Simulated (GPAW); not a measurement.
Input of a GPAW 26.7.0 run:

run.py

```python
from ase import Atoms
from ase.dft.bandgap import bandgap
from ase.io import write
from gpaw import GPAW, PW

atoms = Atoms(['Ti', 'Ti', 'Na', 'O', 'O', 'O'],
              cell=[[3.0576297788, 0.0, 0.0],
                    [-1.5288148894, 2.6479850638, 0.0],
                    [0.0, 0.0, 7.801342]],
              scaled_positions=[[0.6666666667, 0.3333333333, 0.851875],
                                [0.3333333333, 0.6666666667, 0.148125],
                                [0.0, 0.0, 0.5],
                                [0.6666666667, 0.3333333333, 0.294368],
                                [0.0, 0.0, 0.0],
                                [0.3333333333, 0.6666666667, 0.705632]],
              pbc=True)

calc = GPAW(mode=PW(800),
            xc='TB09',
            kpts={'size': (8, 8, 4), 'gamma': True},
            occupations={'name': 'fermi-dirac', 'width': 0.05},
            nbands=44,
            convergence={'density': 1e-05, 'energy': 1e-05},
            eigensolver='cg',
            maxiter=150,
            txt='gpaw.txt')
atoms.calc = calc
energy = atoms.get_potential_energy()
calc.write('gs.gpw')
write('result.traj', atoms)
print('Fermi level:', round(calc.get_fermi_level(), 4), 'eV')
print(f'Gap: {bandgap(calc)[0]:.4f} eV, direct: {bandgap(calc, direct=True)[0]:.4f} eV')
```

Potentials or basis: GPAW PAW data sets for LDA (gpaw-data 1.2.1), pw.

Run with:

```console
$ OMP_NUM_THREADS=1 python run.py
```

Q: What does it give for the band gap on the k mesh?

A: None (metal or under the smearing width).

Caveat: a model potential gives levels but no total energy; an odd number of electrons without spin polarisation forces a metal; a magnetic or distorted state may lie lower; semilocal functionals often make such compounds metallic where correlation or magnetic order opens a gap, which also shifts bond lengths.

Timing: the TB-mBJ single point behind this (6 atoms in its input) took 5.6 min on one thread of Arm Neoverse V2. The host was shared, so the time is rough.
